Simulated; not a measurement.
# CuF2: further runs on the relaxed cell

This session takes CuF2 and sets out to repeat the electronic structure at other levels of theory.

Method: DFT PBE+D3(BJ), scalar-relativistic, plane waves, PAW.

2 further runs of the same task are left out: 1 that didn't finish, 1 set aside as unsound or not needed.

## Step 1: Starting point

The structure is monoclinic, space group P2_1/c (No. 14). The conventional cell has a = 3.335 Å, b = 4.569 Å, c = 5.374 Å, α = 90.00°, β = 120.43°, γ = 90.00°. Around Cu (site symmetry -1) lie 4 F at 1.94 to 1.95 Å. F (site symmetry 1) is surrounded by 2 Cu at 1.94 to 1.95 Å.

Structure file:

```cif
data_structure
_symmetry_space_group_name_H-M 'P2_1/c'
_symmetry_Int_Tables_number 14
_cell_length_a 3.3353
_cell_length_b 4.5693
_cell_length_c 5.3744
_cell_angle_alpha 90.000
_cell_angle_beta 120.426
_cell_angle_gamma 90.000
_cell_volume 70.62
loop_
_atom_site_label
_atom_site_type_symbol
_atom_site_symmetry_multiplicity
_atom_site_Wyckoff_symbol
_atom_site_fract_x
_atom_site_fract_y
_atom_site_fract_z
_atom_site_occupancy
Cu1 Cu 2 a 0.00000 0.00000 0.00000 1
F1 F 4 e 0.26308 0.30066 0.29370 1
```

This cell was relaxed beforehand with the same method: volume 11.77 Å³/atom, gap on the mesh none (metal), site moments up to 0.7 μB.

## Step 2: Level of theory: r2SCAN

input.yaml

```yaml
crystal:
  lattice:
    - [3.3351924437, 0.0, 0.0282330002]
    - [0.0, 4.5692670086, 0.0]
    - [-2.760852326, 0.0, 4.611002079]
  atoms:
    - { symbol: Cu, position: [0.0, 0.0, 0.0], spin: 1.0 }
    - { symbol: Cu, position: [0.0, 0.5, 0.5], spin: 1.0 }
    - { symbol: F, position: [0.263077033, 0.3006634647, 0.2937017282] }
    - { symbol: F, position: [0.736922967, 0.8006634647, 0.2062982718] }
    - { symbol: F, position: [0.736922967, 0.6993365353, 0.7062982718] }
    - { symbol: F, position: [0.263077033, 0.1993365353, 0.7937017282] }
basis:
  ecutwfc: 500
kpoints:
  mp_grid: { grid: [12, 8, 8] }
  band_path:
    path:
      - [0.0, 0.0, 0.0]
      - [0.0, 0.5, 0.0]
      - [0.0, 0.5, 0.5]
      - [0.0, 0.0, 0.5]
      - [0.0, 0.0, 0.0]
      - [-0.5, 0.0, 0.5]
      - [-0.5, 0.5, 0.5]
      - [0.0, 0.5, 0.0]
      - [-0.5, 0.5, 0.0]
      - [-0.5, 0.0, 0.0]
      - [0.0, 0.0, 0.0]
    npoints: 14
hamiltonian:
  xc: r2scan
scf:
  occupations: { method: gaussian, width: 0.1 }
  n_extra_bands: 15
output:
  forces: true
  stress: true
  eigenvalues: true
  populations: true
  dos: { projected: true, de: 0.02, nscf_kmesh: { grid: [18, 12, 12] } }
  bader: true
magnetization:
  spin_polarized: true
```

On the command line:

```bash
$ dft run input.yaml --threads 2 --pin off --max-ram 5120MiB --backend cpu --events-out ev --progress --plain --runs-dir out
```

What it wrote:

```text
Warning: RAYON_NUM_THREADS=2 ignored (pool sized by the plan → 2); use --threads N
scf.n_extra_bands = 15 over 33 filled bands (N_el = 66.0): the run solves 48 bands
Engine: dft, aarch64-unknown-linux-gnu
Pseudopotentials: kind: paw
Pseudopotential: Cu, paw, valence charge 19, recommended cutoff 500 eV (meta_gga), Cu.paw
Pseudopotential: F, paw, valence charge 7, recommended cutoff 500 eV (meta_gga), F.paw
Functional definition: r2SCAN
  parameter k0 = 0.174
  parameter k1 = 0.065
  parameter a1 = 4.9479
  exchange = r2scan_x(k0 = k0, k1 = k1, a1 = a1)
  correlation = r2scan_c
Crystal: 6 atoms, lattice volume = 70.625 Å³
Basis set: ecut = 500 eV, 1793 PW (Γ), exchange–correlation on 100×144×160 points (64 copies of the dense FFT grid, shifted against one another)
Bands: 48, of which v1, the nominal top of the filled ones, is band 33 counted from 1 (32 counted from 0)
Symmetry: 4 space group operations
Space group: P21/c (ITA 14), of the structure as read, at distance tolerance 4.1e-5 Å
Magnetic group: BNS 14.75 (UNI 82), of the structure as read, at distance tolerance 4.1e-5 Å
k-points: 250 of 768
Non-local potential: Cu, projectors of the file, l = 0: 3, l = 1: 2, l = 2: 3, l = 3: 1
Non-local potential: F, projectors of the file, l = 0: 2, l = 1: 2, l = 2: 1
PAW form: soft (Blöchl's): semilocal exchange-correlation on the pseudo side does not see the compensation charge
PAW frozen core: Cu, regenerated for the run's functional (the file was generated under x = pbe(κ = 0.804, μ = 0.2195149727645171), c = pbe(β = 0.06672455060314922))
PAW frozen core: F, regenerated for the run's functional (the file was generated under x = pbe(κ = 0.804, μ = 0.2195149727645171), c = pbe(β = 0.06672455060314922))
PAW one-centre angular grid: Cu, 590 points (default); XC on 160 Gauss nodes
PAW one-centre angular grid: F, 302 points (default); XC on 160 Gauss nodes
Initial density: superposition of atomic densities (chi_scale 0.1, normalization cell, long waves kept (reshape's long-wave potential 0.01 eV rms))
Starting moments: Σ|m| = 2 μB on 2 of 6 sites
Initial wavefunctions: pseudopotential atomic-orbital guess
Functional: x = r2scan, c = r2scan; τ floored in thin density (d = 2e-4 eV/Å³)
SCF iter   1: F=—  HF=-16506.684461 eV  |F-HF|=—  |Δ(HF+E_count)|=         —  Δρ=2.02e-1 (↑7.58e-2 ↓2.02e-1)  dr2=3.60e1  dr2_τ=7.39e-2  dr2_m=3.72e0  M=0.460 μB ∫|m|=0.490 μB  β_m=0.30  ethr=3.10e-3  ⟨swp⟩=5.3  Hψ=90790  notcnv=0  defer=1511
preconditioner: auto → Kerker (q_TF=auto, 2.698 Å⁻¹)  [metal: Δε(μ)=0.002 eV  Ē_g=21.058 eV  σ=0.100 eV  W_gap=0.01  n_scr=22 (ndim 8)  ℏωp=31.2 eV  f_vac=0.133  D(μ)=6.25/eV (n_scr^D=70)]
spin=Collinear: Kerker preconditioning applied to the charge; magnetization (m = ρ↑ − ρ↓) channel mixes plain (no charge-response kernel on spin).
SCF iter   2: F=—  HF=-16499.670730 eV  |F-HF|=—  |Δ(HF+E_count)|=    7.01e0  Δρ=5.87e-2 (↑2.55e-2 ↓5.87e-2)  dr2=2.33e0  dr2_τ=8.47e-2  dr2_m=5.88e-1  M=1.009 μB ∫|m|=1.030 μB  β_m=0.30  ethr=3.10e-3  ⟨swp⟩=3.1  Hψ=49994  notcnv=0  defer=4607  κ⁻¹=1.0e0(r=1)
spin-set hold released at iteration 2 (site moments show no strong build): the magnetisation degrees of freedom join the quasi-Newton model from the next iteration; the mixer history was kept
SCF iter   3: F=—  HF=-16499.532271 eV  |F-HF|=—  |Δ(HF+E_count)|=   1.38e-1  Δρ=2.92e-2 (↑1.61e-2 ↓2.92e-2)  dr2=5.89e-1  dr2_τ=1.18e-2  dr2_m=1.15e-1  M=1.382 μB ∫|m|=1.408 μB  β_m=1.20  ethr=3.10e-3  ⟨swp⟩=2.8  Hψ=39489  notcnv=0  defer=4628  κ⁻¹=1.1e-2(r=2)
SCF iter   4: F=—  HF=-16499.859741 eV  |F-HF|=—  |Δ(HF+E_count)|=   3.27e-1  Δρ=2.29e-2 (↑1.56e-2 ↓2.29e-2)  dr2=2.07e-1  dr2_τ=3.26e-3  dr2_m=1.14e-1  M=1.897 μB ∫|m|=1.974 μB  β_m=1.20  ethr=8.93e-4  ⟨swp⟩=2.4  Hψ=38958  notcnv=0  defer=4623  κ⁻¹=2.9e-3(r=3)
SCF iter   5: F=—  HF=-16500.093812 eV  |F-HF|=—  |Δ(HF+E_count)|=   2.34e-1  Δρ=1.36e-2 (↑1.04e-2 ↓1.36e-2)  dr2=1.24e-1  dr2_τ=1.51e-3  dr2_m=3.12e-3  M=1.998 μB ∫|m|=2.103 μB  β_m=1.20  ethr=3.13e-4  ⟨swp⟩=2.4  Hψ=41160  notcnv=0  defer=4699  κ⁻¹=1.8e-3(r=4)
SCF iter   6: F=—  HF=-16500.587414 eV  |F-HF|=—  |Δ(HF+E_count)|=   4.94e-1  Δρ=1.45e-2 (↑1.45e-2 ↓5.82e-3)  dr2=6.88e-2  dr2_τ=1.14e-3  dr2_m=4.04e-2  M=2.000 μB ∫|m|=2.148 μB  β_m=1.20  ethr=1.88e-4  ⟨swp⟩=2.0  Hψ=40215  notcnv=0  defer=4699  κ⁻¹=7.6e-5(r=5)
SCF iter   7: F=—  HF=-16500.771810 eV  |F-HF|=—  |Δ(HF+E_count)|=   1.84e-1  Δρ=2.24e-2 (↑1.18e-2 ↓2.24e-2)  dr2=1.02e-1  dr2_τ=1.52e-3  dr2_m=1.69e-1  M=2.000 μB ∫|m|=2.110 μB  β_m=1.20  ethr=1.04e-4  ⟨swp⟩=2.0  Hψ=45478  notcnv=0  defer=4854  κ⁻¹=6.6e-5(r=6)
SCF iter   8: F=—  HF=-16500.800216 eV  |F-HF|=—  |Δ(HF+E_count)|=   2.84e-2  Δρ=1.66e-2 (↑7.83e-3 ↓1.66e-2)  dr2=6.69e-2  dr2_τ=9.02e-4  dr2_m=8.58e-2  M=2.000 μB ∫|m|=2.119 μB  β_m=1.20  ethr=1.04e-4  ⟨swp⟩=1.0  Hψ=19372  notcnv=0  defer=4854  κ⁻¹=1.2e-5(r=7)
SCF iter   9: F=—  HF=-16500.798735 eV  |F-HF|=—  |Δ(HF+E_count)|=   1.48e-3  Δρ=6.19e-3 (↑5.15e-3 ↓6.19e-3)  dr2=1.72e-3  dr2_τ=2.07e-4  dr2_m=2.03e-2  M=2.000 μB ∫|m|=2.126 μB  β_m=1.20  ethr=1.01e-4  ⟨swp⟩=2.1  Hψ=28331  notcnv=0  defer=4854  κ⁻¹=6.6e-6(r=8)
SCF iter  10: F=—  HF=-16500.808731 eV  |F-HF|=—  |Δ(HF+E_count)|=   1.00e-2  Δρ=1.59e-3 (↑1.59e-3 ↓1.57e-3)  dr2=3.13e-3  dr2_τ=3.38e-5  dr2_m=1.55e-5  M=2.000 μB ∫|m|=2.136 μB  β_m=1.20  ethr=2.61e-6  ⟨swp⟩=2.0  Hψ=43669  notcnv=0  defer=4876  κ⁻¹=8.2e-5(r=8)
SCF iter  11: F=—  HF=-16500.809390 eV  |F-HF|=—  |Δ(HF+E_count)|=   6.59e-4  Δρ=1.05e-3 (↑5.68e-4 ↓1.05e-3)  dr2=2.91e-4  dr2_τ=5.79e-6  dr2_m=3.03e-4  M=2.000 μB ∫|m|=2.139 μB  β_m=1.20  ethr=2.61e-6  ⟨swp⟩=2.1  Hψ=35132  notcnv=0  defer=4876  κ⁻¹=5.6e-5(r=8)
SCF iter  12: F=—  HF=-16500.809982 eV  |F-HF|=—  |Δ(HF+E_count)|=   5.92e-4  Δρ=1.08e-3 (↑4.60e-4 ↓1.08e-3)  dr2=2.55e-4  dr2_τ=4.00e-6  dr2_m=3.45e-4  M=2.000 μB ∫|m|=2.139 μB  β_m=1.20  ethr=4.40e-7  ⟨swp⟩=2.0  Hψ=35617  notcnv=0  defer=4876  κ⁻¹=2.4e-5(r=8)
SCF iter  13: F=—  HF=-16500.810017 eV  |F-HF|=—  |Δ(HF+E_count)|=   3.55e-5  Δρ=1.44e-4 (↑1.44e-4 ↓1.27e-4)  dr2=2.77e-5  dr2_τ=4.30e-7  dr2_m=7.03e-7  M=2.000 μB ∫|m|=2.138 μB  β_m=1.20  ethr=3.87e-7  ⟨swp⟩=2.9  Hψ=32273  notcnv=0  defer=4876  κ⁻¹=9.8e-6(r=8)
SCF iter  14: F=—  HF=-16500.810053 eV  |F-HF|=—  |Δ(HF+E_count)|=   3.53e-5  Δρ=1.10e-4 (↑1.06e-4 ↓1.10e-4)  dr2=1.59e-5  dr2_τ=2.41e-7  dr2_m=8.93e-8  M=2.000 μB ∫|m|=2.138 μB  β_m=1.20  ethr=4.20e-8  ⟨swp⟩=2.6  Hψ=30916  notcnv=0  defer=4876  κ⁻¹=3.5e-6(r=8)
SCF iter  15: F=—  HF=-16500.810070 eV  |F-HF|=—  |Δ(HF+E_count)|=   1.71e-5  Δρ=3.52e-5 (↑3.33e-5 ↓3.52e-5)  dr2=1.41e-6  dr2_τ=3.86e-8  dr2_m=2.13e-8  M=2.000 μB ∫|m|=2.138 μB  β_m=1.20  ethr=2.40e-8  ⟨swp⟩=2.0  Hψ=35605  notcnv=0  defer=4876  κ⁻¹=2.9e-6(r=8)
SCF iter  16: F=—  HF=-16500.810071 eV  |F-HF|=—  |Δ(HF+E_count)|=   8.22e-7  Δρ=2.93e-5 (↑2.87e-5 ↓2.93e-5)  dr2=7.50e-7  dr2_τ=2.38e-8  dr2_m=5.57e-9  M=2.000 μB ∫|m|=2.138 μB  β_m=1.20  ethr=2.14e-9  ⟨swp⟩=1.0  Hψ=19117  notcnv=0  defer=4876  κ⁻¹=1.1e-6(r=8)
SCF iter  17: F=-16500.810074 eV  HF=-16500.810074 eV  |F-HF|=9.46e-8  |Δ(HF+E_count)|=   3.42e-6  Δρ=7.81e-6 (↑7.81e-6 ↓7.73e-6)  dr2=9.01e-8  dr2_τ=2.42e-9  dr2_m=1.28e-9  M=2.000 μB ∫|m|=2.138 μB  ethr=1.52e-10  ⟨swp⟩=8.4  Hψ=134147  notcnv=0
SCF 1 converged in 17 iterations: F = -16500.810074 eV  dr2 = 9.01e-8
this state was not tested for a lower state beside it, because the mixer in use, unlike msr1, does not test its closes by its own steps (another_mixer; see scf.mixing.algorithm and scf.lower_state_search)
NSCF: frozen V_eff on 141 k-points
NSCF: frozen V_eff on 770 k-points
SCF converged after 17 iterations
Magnetization: 2.0000 μB (34.0000 up, 32.0000 down)
Absolute magnetization: 2.1105 μB (∫|ρ↑−ρ↓|, with the PAW one-centre terms)
Spin contamination: 0.0028 ħ² per cell (⟨S²⟩ above its minimum at these occupations)
Per-site moments (μB) at R_I (Å): [(0.7868149078782546, 0.7983742760258368), (0.7868149078782543, 0.7983742760258368), (0.1066974730763845, 0.7983742760258368), (0.10669747307638432, 0.7983742760258369), (0.10669747307638454, 0.7983742760258369), (0.10669747307638439, 0.7983742760258368)]
Free energy (F): -16500.810074 eV
Harris-Foulkes:  -16500.810074 eV  (|F-HF|=9.46e-8)
Internal energy: -16500.810074 eV  (E = F + TS)
E sigma→0 (E₀):  -16500.810074 eV
Entropy (-TS):   -0.000000 eV (-0.000 meV/atom)
Fermi energy:    5.795078 eV
--- Per-component energies (eV) ---
  E_band       = -1299.041448
  E_kinetic    = 1416.161277
  E_local      = -12734.670019  (includes V_loc(G=0)·N_el)
  E_nonlocal   = 1083.014630
  E_hartree    = 5418.510121
  E_xc         = -478.601253
  E_vxc        = -703.347265  (∫ρ·V_xc dr)
  E_paw        = -4163.203742  (= ΣΔE_a)
  E_vpaw       = -1247.292270  (= ΣTr[D̂ρ^β])
  E_aug_tail   = 0.004527  (compensation charges beyond the density's cutoff)
  E_vtau       = 50.067183  (kinetic-family band-sum trace: ∫τ·v_τ [+ j·A + Jᵃ·Aᵃ] dr)
  E_ewald      = -7041.297833
  E_core_change = -0.727782  (= ΣΔE_core)
  E_smearing   = -0.000000  (= −TS)
  E_closure    = 0.000000  (closes the sum)
  Σ components = -16500.810074   (vs F -16500.810074, Δ=0.00e0)
--- Forces (eV/Å), atoms counted from 1 ---
  atom   1  Cu     0.00000000     0.00000000    -0.00000000
  atom   2  Cu     0.00000000     0.00000000     0.00000000
  atom   3  F     -0.16844992    -0.05459390    -0.05401467
  atom   4  F      0.16844992    -0.05459390     0.05401467
  atom   5  F      0.16844992     0.05459390     0.05401467
  atom   6  F     -0.16844992     0.05459390    -0.05401467
  max |Σ_I F_I| component: 6.94e-18 eV/Å
--- Stress (GPa, compression-positive) ---
       -3.556567       0.000000       1.124232
        0.000000      -4.378834      -0.000000
        1.124379      -0.000000      -4.298941
  P = ⅓ Tr σ = -4.0781 GPa (-40.781 kbar)
--- Band table (eV; the first three rows and the last of 500) ---
  k-point 0 ↑: bands = ["-111.3153", "-111.3153", "-67.6875", "-67.6874", "-67.5855", "-67.5851", "-66.0510", "-66.0510", "-19.0367", "-18.3495", "-18.3345", "-18.2796", "-1.8774", "-1.3544", "-0.1892", "0.1867", "0.2159", "0.2571", "0.5411", "1.1019", "1.9746", "2.3541", "2.3586", "2.4027", "2.5057", "2.7474", "3.0402", "3.0892", "3.3764", "3.4510", "3.8870", "4.6287", "4.6389", "4.9177", "9.1147", "14.6614", "14.8944", "15.4635", "18.7281", "19.4033", "19.8854", "20.2322", "20.6928", "22.3386", "23.5110", "25.0170", "27.9952", "28.1374"]
  k-point 1 ↑: bands = ["-111.3153", "-111.3153", "-67.6875", "-67.6874", "-67.5855", "-67.5851", "-66.0510", "-66.0510", "-19.0134", "-18.3873", "-18.3309", "-18.2716", "-1.7975", "-1.3174", "-0.1349", "-0.0126", "0.2568", "0.4123", "0.4505", "1.0298", "1.8498", "2.1367", "2.1646", "2.5337", "2.7174", "2.8733", "3.0899", "3.1239", "3.3939", "3.4460", "3.8626", "4.6096", "4.6110", "4.8628", "9.3266", "14.4072", "14.7528", "15.7422", "18.9183", "19.2188", "19.7994", "20.4338", "20.8237", "22.5559", "23.4040", "25.0736", "27.5421", "27.6541"]
  k-point 2 ↑: bands = ["-111.3153", "-111.3153", "-67.6874", "-67.6874", "-67.5855", "-67.5852", "-66.0510", "-66.0510", "-18.9466", "-18.4749", "-18.3209", "-18.2684", "-1.5702", "-1.2116", "-0.2325", "0.0275", "0.1271", "0.3386", "0.5954", "0.8930", "1.5652", "1.7327", "2.1048", "2.5226", "3.0522", "3.0697", "3.1943", "3.2712", "3.4317", "3.4442", "3.7958", "4.5295", "4.5636", "4.7058", "9.9038", "13.5804", "15.0086", "15.9621", "18.9483", "19.2544", "19.7813", "20.8145", "21.2267", "22.9294", "23.1233", "25.2139", "26.3965", "26.9247"]
  k-point 249 ↓: bands = ["-109.8213", "-109.8213", "-65.7551", "-65.7551", "-65.7424", "-65.7424", "-65.5510", "-65.5510", "-18.2329", "-18.2329", "-18.1598", "-18.1598", "-0.6323", "-0.6323", "0.0548", "0.0548", "0.5017", "0.5017", "1.0451", "1.0451", "1.6677", "1.6677", "2.3029", "2.3029", "3.3562", "3.3562", "4.0241", "4.0241", "4.2472", "4.2472", "4.8138", "4.8138", "6.9296", "6.9296", "14.7956", "14.7956", "15.4348", "15.4348", "19.0099", "19.0099", "19.3666", "19.3666", "21.0333", "21.0333", "22.0449", "22.0449", "26.4864", "26.4864"]
--- Löwdin populations: 6 sites ---
  site symbol       q [e]    m [muB]
     0     Cu     17.5866     0.7388
     1     Cu     17.5866     0.7388
     2      F      7.6370     0.1255
     3      F      7.6370     0.1255
     4      F      7.6370     0.1255
     5      F      7.6370     0.1255
  spilling = 0.004222 (of n_electrons = 66.000000)
--- Bader charges: 6 sites ---
  site symbol  charge [e]  shift [e]    m [muB]
     0     Cu      1.4298     0.0047     0.7911
     1     Cu      1.4298     0.0047     0.7911
     2      F     -0.7149     0.0024     0.1045
     3      F     -0.7149     0.0024     0.1045
     4      F     -0.7149     0.0024     0.1044
     5      F     -0.7149     0.0024     0.1044
  estimated error of the sums over rays = 2.2e-4 e
```

Run time: 7.2 min. Hardware: 2 threads of Arm Neoverse V1, shared host; peak memory 2.7 GiB.

Site by site:

```
atom  moment in the atom's sphere (μB)  Löwdin electrons  Bader charge (e)  Bader volume (Å³)
 Cu1                              0.79             17.59             +1.43                9.4
 Cu2                              0.79             17.59             +1.43                9.4
  F3                              0.11              7.64             -0.71               12.9
  F4                              0.11              7.64             -0.71               12.9
  F5                              0.11              7.64             -0.71               12.9
  F6                              0.11              7.64             -0.71               12.9
```

The Löwdin counts miss 0.28 of the 66 electrons, which the atomic orbitals do not span, so they are no charges.

bands.tsv at the labelled points (eV, zero at the valence-band top; the bands nearest the gap):

```tsv
point	band 33 up	band 34 up	band 31 dn	band 32 dn	band 33 dn	band 34 dn	band 35 up	band 35 dn
Γ	-0.84	-0.56	-0.46	0.00	0.79	1.98	3.63	3.79
Z	-1.00	-1.00	-0.20	-0.20	1.34	1.34	6.24	6.43
D	-0.84	-0.84	-0.22	-0.22	1.05	1.05	7.45	7.76
B	-1.01	-1.01	-0.19	-0.19	1.31	1.31	6.19	6.38
Γ	-0.84	-0.56	-0.46	0.00	0.79	1.98	3.63	3.79
A	-1.40	-1.40	-0.47	-0.47	1.02	1.02	8.02	8.24
E	-0.75	-0.75	-0.67	-0.67	1.45	1.45	9.03	9.31
Z	-1.00	-1.00	-0.20	-0.20	1.34	1.34	6.24	6.43
C2	-1.30	-1.30	-0.49	-0.49	1.25	1.25	8.61	8.83
Y2	-0.79	-0.65	-0.86	-0.39	0.90	1.96	8.33	8.58
Γ	-0.84	-0.56	-0.46	0.00	0.79	1.98	3.63	3.79
```

Highest filled and lowest empty level along the path:

```
distance (1/Å)  highest filled (eV)  lowest empty (eV)
          0.00                 0.00               0.79
          0.20                -0.02               0.82
          0.39                -0.07               0.96
          0.59                -0.16               1.19
          0.78                -0.20               1.32
          0.98                -0.20               1.21
          1.17                -0.21               1.10
          1.37                -0.22               1.05
          1.56                -0.21               1.09
          1.76                -0.19               1.20
          1.95                -0.19               1.29
          2.15                -0.15               1.17
          2.34                -0.09               0.94
          2.54                -0.03               0.82
          2.73                 0.00               0.79
          3.00                -0.12               0.73
          3.27                -0.34               0.72
          3.55                -0.46               0.88
          3.78                -0.49               1.04
          3.98                -0.56               1.20
          4.17                -0.64               1.37
          4.37                -0.67               1.45
          4.64                -0.60               1.41
          4.91                -0.40               1.34
          5.18                -0.23               1.33
          5.47                -0.24               1.34
          5.79                -0.39               1.33
          6.10                -0.47               1.28
          6.41                -0.49               1.25
          6.61                -0.38               1.03
          6.80                -0.37               0.93
          7.00                -0.39               0.90
          7.25                -0.38               0.86
          7.57                -0.30               0.68
          7.88                -0.18               0.70
          8.19                 0.00               0.79
```

States per cell in windows of 1 eV, from dos.tsv and pdos.tsv (zero at the valence-band top):

```csv
from,to,total,Cu 3d,F 2p
-7,-6,3.64,0.71,2.66
-6,-5,6.12,1.19,4.77
-5,-4,7.70,1.26,6.31
-4,-3,5.86,0.84,4.98
-3,-2,5.88,4.55,1.25
-2,-1,9.44,7.37,1.92
-1,0,3.09,2.28,0.72
0,1,0.53,0.42,0.09
1,2,1.47,1.08,0.35
2,3,0.00,0.00,0.00
3,4,0.02,0.00,0.00
4,5,0.18,0.00,0.01
5,6,0.37,0.00,0.04
```

A further 24 or so states lie below the table's range.

## Step 3: Band edges anywhere in the zone (r2SCAN)

input.yaml

```yaml
crystal:
  lattice:
    - [3.3351924437, 0.0, 0.0282330002]
    - [0.0, 4.5692670086, 0.0]
    - [-2.760852326, 0.0, 4.611002079]
  atoms:
    - { symbol: Cu, position: [0.0, 0.0, 0.0], spin: 1.0 }
    - { symbol: Cu, position: [0.0, 0.5, 0.5], spin: 1.0 }
    - { symbol: F, position: [0.263077033, 0.3006634647, 0.2937017282] }
    - { symbol: F, position: [0.736922967, 0.8006634647, 0.2062982718] }
    - { symbol: F, position: [0.736922967, 0.6993365353, 0.7062982718] }
    - { symbol: F, position: [0.263077033, 0.1993365353, 0.7937017282] }
basis:
  ecutwfc: 500
kpoints:
  mp_grid: { grid: [12, 8, 8] }
  band_path: { path: [VBM, CBM], npoints: 2 }
hamiltonian:
  xc: r2scan
scf:
  occupations: { method: gaussian, width: 0.1 }
output:
  forces: false
  stress: false
  eigenvalues: true
  populations: true
magnetization:
  spin_polarized: true
checkpoint:
  read: start.run
  write: ck
  compress: false
  write_wavefunctions: false
  write_every: 100000
```

On the command line:

```bash
$ dft run input.yaml --threads 2 --pin off --max-ram 5120MiB --backend cpu --events-out ev --progress --plain --runs-dir out
```

What it wrote (excerpt; [...] marks lines left out):

```text
Warning: RAYON_NUM_THREADS=2 ignored (pool sized by the plan → 2); use --threads N
[...]
[... 4 set-up lines as earlier in the session ...]
[...]
scf.n_extra_bands: the run solves 48 bands and not the automatic 41, as the state that it takes up was solved on those
[...]
Free energy (F): -16500.810074 eV
[...]
E sigma→0 (E₀):  -16500.810074 eV
Entropy (-TS):   -0.000000 eV (-0.000 meV/atom)
Fermi energy:    5.795083 eV
[...]
--- Band table (eV; the first three rows and the last of 500) ---
[...]
--- Löwdin populations: 6 sites ---
  site symbol       q [e]    m [muB]
     0     Cu     17.5866     0.7388
     1     Cu     17.5866     0.7388
     2      F      7.6370     0.1255
     3      F      7.6370     0.1255
     4      F      7.6370     0.1255
     5      F      7.6370     0.1255
  spilling = 0.004223 (of n_electrons = 66.000000)
```

Wall time 2.4 min (2 threads of Arm Neoverse V1, shared host); peak memory 1.5 GiB.

start.run is the saved state of the run that this one goes on from.

[end of part 1 of 4]
